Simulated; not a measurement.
# RbCl: response to strain

RbCl is deformed so: zz strain of +2 %. What stress and forces result, by LAPW, PAW and all-electron datasets made for the crystal?

Computed with an electronic-structure code (DFT PBEsol, scalar-relativistic, unless a step's input says otherwise).

**1. The system as given**

It takes space group Fm-3m (No. 225, cubic). Conventional cell: a = 6.548 Å, b = 6.548 Å, c = 6.548 Å, α = 90.00°, β = 90.00°, γ = 90.00°. Rb (site symmetry m-3m) is surrounded by 6 Cl at 3.27 Å. Around Cl (site symmetry m-3m) lie 6 Rb at 3.27 Å.

Coordinates:

```cif
data_structure
_symmetry_space_group_name_H-M 'P 1'
_symmetry_Int_Tables_number 1
_cell_length_a 4.6301
_cell_length_b 4.6301
_cell_length_c 4.6301
_cell_angle_alpha 60.000
_cell_angle_beta 60.000
_cell_angle_gamma 60.000
_cell_volume 70.19
loop_
_atom_site_label
_atom_site_type_symbol
_atom_site_fract_x
_atom_site_fract_y
_atom_site_fract_z
_atom_site_occupancy
Rb1 Rb 0.00000 0.00000 0.00000 1
Cl1 Cl 0.50000 0.50000 0.50000 1
```

Atoms are numbered in the order of the input: Rb1, Cl2.

**2. The deformed structure**

Space group Fm-3m before, I4/mmm after.

**3. All-electron LAPW**

The input, input.yaml:

```yaml
crystal:
  lattice:
    - [0.0, 3.274, 3.33948]
    - [3.274, 0.0, 3.33948]
    - [3.274, 3.274, 0.0]
  atoms:
    - { symbol: Rb, position: [0.0, 0.0, 0.0] }
    - { symbol: Cl, position: [0.5, 0.5, 0.5] }
kpoints:
  mp_grid: { grid: [7, 7, 7] }
  band_path:
    path:
      - [0.0, 0.0, 0.0]
      - [0.0, 0.5, 0.5]
      - [0.25, 0.75, 0.5]
      - [0.0, 0.5, 0.0]
      - [0.0, 0.0, 0.0]
      - [0.5, 0.5, 0.0]
      - [0.3701460977, 0.6298539023, 0.0]
      - [-0.3701460977, 0.3701460977, 0.0]
      - [0.0, 0.0, 0.0]
    npoints: 5
scf:
  occupations: { method: fermi_dirac, width: 0.02 }
hamiltonian:
  xc: pbesol
  pseudopotentials: { kind: all_electron, lapw: { basis_error: 0.001 } }
output:
  forces: true
  stress: true
  eigenvalues: true
```

Run with:

```console
$ dft run input.yaml --threads 1 --pin off --max-ram 3072MiB --backend cpu --events-out ev --progress --plain --runs-dir out
```

Standard output, cut to the lines that bear on the results:

```text
LAPW: plane waves up to 5.831 Å⁻¹, error target 1.0e-3 eV per atom; small_component_spin mean_spin; Cl in spheres of 1.607 Å, 13 of its electrons in bands, Dirac shells []; Rb in spheres of 1.667 Å, 25 of its electrons in bands, Dirac shells []
[...]
Pseudopotentials: kind: all_electron
Pseudopotential: Rb, LAPW, valence charge 25, Koelling and Harmon's equation, gaussian nucleus
Pseudopotential: Cl, LAPW, valence charge 13, Koelling and Harmon's equation, gaussian nucleus
Functional definition: PBEsol
[...]
Crystal: 2 atoms, lattice volume = 71.592 Å³
Basis set: ecut = 129.55201929849818 eV, 259 PW (Γ), exchange–correlation at level 2
Bands: 23, of which v1, the nominal top of the filled ones, is band 19 counted from 1 (18 counted from 0)
Symmetry: 16 space group operations
Space group: I4/mmm (ITA 139), of the structure as read, at distance tolerance 4.2e-5 Å
k-points: 40 of 343
[...]
SCF iter   1: F=—  HF=-93615.829251 eV  |F-HF|=—  |Δ(HF+E_count)|=         —  Δρ=1.65e-2  dr2=5.04e-1  ethr=1.33e-3  ⟨swp⟩=2.4  Hψ=5503  notcnv=0
[...]
SCF iter   7: F=-93615.507970 eV  HF=-93615.507970 eV  |F-HF|=1.43e-8  |Δ(HF+E_count)|=   1.53e-5  Δρ=1.43e-6  dr2=1.55e-9  ethr=9.06e-9  ⟨swp⟩=3.0  Hψ=3110  notcnv=0
[...]
NSCF: frozen V_eff on 41 k-points
SCF converged after 7 iterations
Free energy (F): -93615.507970 eV
[...]
E sigma→0 (E₀):  -93615.507970 eV
Fermi energy:    4.289861 eV
[...]
--- Forces (eV/Å), atoms counted from 1 ---
  atom   1  Rb     0.00000000     0.00000000     0.00000000
  atom   2  Cl    -0.00000000     0.00000000    -0.00000000
[...]
--- Stress (GPa, compression-positive) ---
       -0.139613       0.000000       0.000000
        0.000000      -0.139613       0.000000
        0.000000       0.000000      -0.693351
  P = ⅓ Tr σ = -0.3242 GPa (-3.242 kbar)
--- Band table (eV; the first three rows and the last of 40) ---
  k-point 0: bands = ["-214.6133", "-214.6113", "-214.6113", "-179.9598", "-179.9585", "-179.9585", "-94.0260", "-94.0260", "-94.0256", "-94.0245", "-94.0236", "-22.0327", "-10.1100", "-6.0888", "-6.0888", "-6.0861", "1.8372", "1.8608", "1.8608", "6.6854", "9.6645", "9.7913", "9.7913"]
[...]
```

It took 8.2 s on 1 thread of Arm Neoverse V2, shared host; peak memory 0.26 GiB.

This run gives: pressure -0.32 GPa; gap 4.82 eV, direct at Γ.

**4. PAW on the default files**

The input, input.yaml:

```yaml
crystal:
  lattice:
    - [0.0, 3.274, 3.33948]
    - [3.274, 0.0, 3.33948]
    - [3.274, 3.274, 0.0]
  atoms:
    - { symbol: Rb, position: [0.0, 0.0, 0.0] }
    - { symbol: Cl, position: [0.5, 0.5, 0.5] }
kpoints:
  mp_grid: { grid: [7, 7, 7] }
scf:
  occupations: { method: fermi_dirac, width: 0.02 }
hamiltonian:
  xc: pbesol
  pseudopotentials: { kind: paw }
output:
  forces: true
  stress: true
  eigenvalues: true
  efg: { contact_densities: true }
```

Run with:

```console
$ dft run input.yaml --threads 1 --pin off --max-ram 3072MiB --backend cpu --events-out ev --progress --plain --runs-dir out
```

Standard output, cut to the lines that bear on the results:

```text
Rb: output.efg is read without spin–orbit coupling, which moves field gradients at and beside such atoms by some per cent and up to a factor of two; PAW files take it under magnetization.noncollinear and magnetization.spin_orbit
[...]
Pseudopotentials: kind: paw
Pseudopotential: Rb, paw, valence charge 9, recommended cutoff 420 eV (normal)
Pseudopotential: Cl, paw, valence charge 7, recommended cutoff 420 eV (normal)
[... 1 set-up line as earlier in the session ...]
[...]
Crystal: 2 atoms, lattice volume = 71.592 Å³
Basis set: ecut = 420 eV, 1403 PW (Γ), exchange–correlation on 64×64×64 points (8 copies of the dense FFT grid, shifted against one another)
Bands: 12, of which v1, the nominal top of the filled ones, is band 8 counted from 1 (7 counted from 0)
[... 2 set-up lines as earlier in the session ...]
k-points: 40 of 343
[...]
Fermi energy:    3.332394 eV
[...]
--- Forces (eV/Å), atoms counted from 1 ---
  atom   1  Rb     0.00000000     0.00000000     0.00000000
  atom   2  Cl     0.00000000     0.00000000    -0.00000000
[...]
--- Stress (GPa, compression-positive) ---
       -0.139788       0.000000       0.000000
        0.000000      -0.139788       0.000000
        0.000000       0.000000      -0.693214
  P = ⅓ Tr σ = -0.3243 GPa (-3.243 kbar)
--- PAW observables at the nuclei: V_zz in 10²¹ V/m², potentials from the cell's mean, atoms counted from 1 ---
  atom   1  Rb V_zz =    +0.786193   η = 0.0000   by run symmetry: allowed
            electrostatic potential = -5303.022217 V   contact ρ = 361342.312690 e/Å³
  atom   2  Cl V_zz =    +0.204154   η = 0.0000   by run symmetry: allowed
            electrostatic potential = -1773.364695 V   contact ρ = 24016.176791 e/Å³
--- Band table (eV; the first three rows and the last of 40) ---
  k-point 0: bands = ["-22.9905", "-11.0686", "-7.0462", "-7.0462", "-7.0434", "0.8800", "0.9036", "0.9036", "5.7277", "8.7070", "8.8338", "8.8338"]
[...]
```

It took 3.1 s on 1 thread of Arm Neoverse V2, shared host; peak memory 0.35 GiB.

Result: pressure -0.32 GPa; gap on the k mesh 4.82 eV (an odd mesh misses the zone boundary); Vzz Rb1 0.79 (η = 0.00), Cl2 0.20 (η = 0.00) (10²¹ V/m²).

**5. All-electron PAW on datasets made for the crystal**

input.yaml: that of step 4 with these lines changed.

```diff
@@ -14,3 +14,3 @@
   xc: pbesol
-  pseudopotentials: { kind: paw }
+  pseudopotentials: { kind: all_electron, datasets: crystal }
 output:
```

Run with:

```console
$ dft run input.yaml --threads 1 --pin off --max-ram 3072MiB --backend cpu --events-out ev --progress --plain --runs-dir out
```

Standard output, cut to the lines that bear on the results:

```text
[...]
Rb: output.efg is read without spin–orbit coupling, which moves field gradients at and beside such atoms by some per cent and up to a factor of two; PAW files take it under magnetization.noncollinear and magnetization.spin_orbit
[...]
[... 1 set-up line as earlier in the session ...]
Pseudopotential: Rb, paw, valence charge 9, recommended cutoff 200 eV (normal), Koelling and Harmon's equation, gaussian nucleus
Pseudopotential: Cl, paw, valence charge 7, recommended cutoff 200 eV (normal), Koelling and Harmon's equation, gaussian nucleus
[... 1 set-up line as earlier in the session ...]
[...]
Crystal: 2 atoms, lattice volume = 71.592 Å³
Basis set: ecut = 200 eV, 459 PW (Γ), exchange–correlation on 48×48×48 points (8 copies of the dense FFT grid, shifted against one another)
Bands: 12, of which v1, the nominal top of the filled ones, is band 8 counted from 1 (7 counted from 0)
[... 1 set-up line as earlier in the session ...]
[...]
--- Forces (eV/Å), atoms counted from 1 ---
  atom   1  Rb     0.00000000     0.00000000     0.00000000
  atom   2  Cl     0.00000000     0.00000000     0.00000000
[...]
--- Stress (GPa, compression-positive) ---
       -0.139680       0.000000       0.000000
        0.000000      -0.139680       0.000000
        0.000000       0.000000      -0.692810
  P = ⅓ Tr σ = -0.3241 GPa (-3.241 kbar)
--- PAW observables at the nuclei: V_zz in 10²¹ V/m², potentials from the cell's mean, atoms counted from 1 ---
  atom   1  Rb V_zz =    +0.781617   η = 0.0000   by run symmetry: allowed
            electrostatic potential = -5301.147527 V   contact ρ = 361411.314174 e/Å³
  atom   2  Cl V_zz =    +0.202770   η = 0.0000   by run symmetry: allowed
            electrostatic potential = -1771.923866 V   contact ρ = 24040.808979 e/Å³
--- Band table (eV; the first three rows and the last of 40) ---
  k-point 0: bands = ["-22.0329", "-10.1104", "-6.0891", "-6.0891", "-6.0862", "1.8368", "1.8604", "1.8604", "6.6849", "9.6643"]
[...]
```

Wall time 3.7 s (1 thread of Arm Neoverse V2, shared host); peak memory 0.37 GiB.

Result: pressure -0.32 GPa; gap on the k mesh 4.82 eV (an odd mesh misses the zone boundary); Vzz Rb1 0.78 (η = 0.00), Cl2 0.20 (η = 0.00) (10²¹ V/m²).

**6. Stress and forces compared**

Stress (GPa, compression positive):

```csv
method,xx,yy,zz,yz,xz,xy
LAPW,-0.14,-0.14,-0.69,0.00,0.00,0.00
PAW,-0.14,-0.14,-0.69,0.00,0.00,0.00
crystal datasets,-0.14,-0.14,-0.69,0.00,0.00,0.00
```

| method | pressure (GPa) | gap on the k mesh (eV) | Vzz Rb1 (10²¹ V/m²) | Vzz Cl2 (10²¹ V/m²) | SCF cycles, all passes |
| --- | --- | --- | --- | --- | --- |
| LAPW | -0.32 | 4.82 | – | – | 7 |
| PAW | -0.32 | 4.82 | 0.79 | 0.20 | 6 |
| crystal datasets | -0.32 | 4.82 | 0.78 | 0.20 | 7 |

**7. Outcome**

```
                                 quantity                                              value
                                 pressure  LAPW -0.32, PAW -0.32, crystal datasets -0.32 GPa
largest shear or deviatoric stress (LAPW)                                           0.37 GPa
```

What this shows: The largest part of the stress beyond the pressure is 0.37 GPa in size, in the zz component; the atoms are carried along and not relaxed. No run of the undeformed cell stands beside it, so the pressure holds what the given cell had before the change. PAW: stress within 0.01 GPa of LAPW. Crystal datasets: stress within 0.01 GPa of LAPW.
